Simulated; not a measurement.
# Sb: the equilibrium cell

The equilibrium cell and energy of Sb in the structure given, which may be a polymorph.

Program: an electronic-structure code. Level of theory: DFT PBE+D3(BJ), scalar-relativistic, plane waves, PAW. These are calculated values, not measurements.

### 1 Starting point

Symmetry: R-3m, No. 166, trigonal system. The conventional cell has a = 4.354 Å, b = 4.354 Å, c = 11.490 Å, α = 90.00°, β = 90.00°, γ = 120.00°. Around Sb (site symmetry 3m) lie 3 Sb at 2.93 Å.

Structure file:

```cif
data_structure
_symmetry_space_group_name_H-M 'R-3m:H'
_symmetry_Int_Tables_number 166
_cell_length_a 4.3541
_cell_length_b 4.3541
_cell_length_c 11.4896
_cell_angle_alpha 90.000
_cell_angle_beta 90.000
_cell_angle_gamma 120.000
_cell_volume 188.64
loop_
_atom_site_label
_atom_site_type_symbol
_atom_site_symmetry_multiplicity
_atom_site_Wyckoff_symbol
_atom_site_fract_x
_atom_site_fract_y
_atom_site_fract_z
_atom_site_occupancy
Sb1 Sb 6 c 0.33333 0.66667 0.93492 1
```

Source of the structure: the Materials Project (structure only).

(A quick probe on a coarse mesh, which set the mesh and smearing, is not shown.)

### 3 The relaxation

Contents of input.yaml:

```yaml
crystal:
  lattice:
    - [2.177067324, 1.2569304056, 3.8298803211]
    - [-2.177067324, 1.2569304056, 3.8298803211]
    - [0.0, -2.5138608111, 3.8298803211]
  atoms:
    - { symbol: Sb, position: [0.26825625, 0.26825625, 0.26825625] }
    - { symbol: Sb, position: [0.73174375, 0.73174375, 0.73174375] }
basis:
  ecutwfc: 420
kpoints:
  mp_grid: { grid: [12, 12, 12] }
hamiltonian:
  xc: pbe
  dispersion: d3bj
scf:
  occupations: { method: gaussian, width: 0.1 }
output:
  forces: true
  stress: true
  eigenvalues: true
relax:
  adjacent_minimum: "off"
  f_tol: 0.005
  max_steps: 80
  cell: { stress_tol: 0.05 }
```

Q: Predict the outcome of this session. Wanted: relaxed cell; volume; energy, smearing taken to zero; gap on the mesh; remaining pressure.

**Answer**, as computed:

| quantity | value |
| --- | --- |
| relaxed cell (conventional) | a = 4.323 Å, b = 4.323 Å, c = 11.041 Å, α = 90.00°, β = 90.00°, γ = 120.00° |
| space group (0.01 Å) | R-3m (No. 166) |
| volume | 29.78 Å³/atom |
| energy, smearing taken to zero | -6484.9531 eV/atom |
| gap on the mesh | none (metal) |
| remaining pressure | 0.00 GPa |

What this shows: The cell shrank by 5.3 % in volume on relaxing. The mesh shows no gap. The runs treat Sb without spin-orbit coupling. Measured lattice constant a of Sb: 4.3007 Å (4 K; quoted in “Effect of pressure on the Raman modes of antimony”, 2006, arxiv:cond-mat/0608676). This calculation gives 4.323 Å (+0.5 %). That is the cell relaxed with PBE+D3(BJ).

**Sources of the measured values.**

“Effect of pressure on the Raman modes of antimony”, 2006, arxiv:cond-mat/0608676 quotes, for a bulk crystal of Sb at 4 K: lattice constant a 4.3007 Å.

Wall time of the runs with 2 atoms in the input: PBE+D3(BJ) single point, 2.1 s; PBE+D3(BJ) cell relaxation, 74 s. They ran on 2 threads (processor not recorded). The times give a sense of scale, and aren't a controlled comparison. The program was a development build.
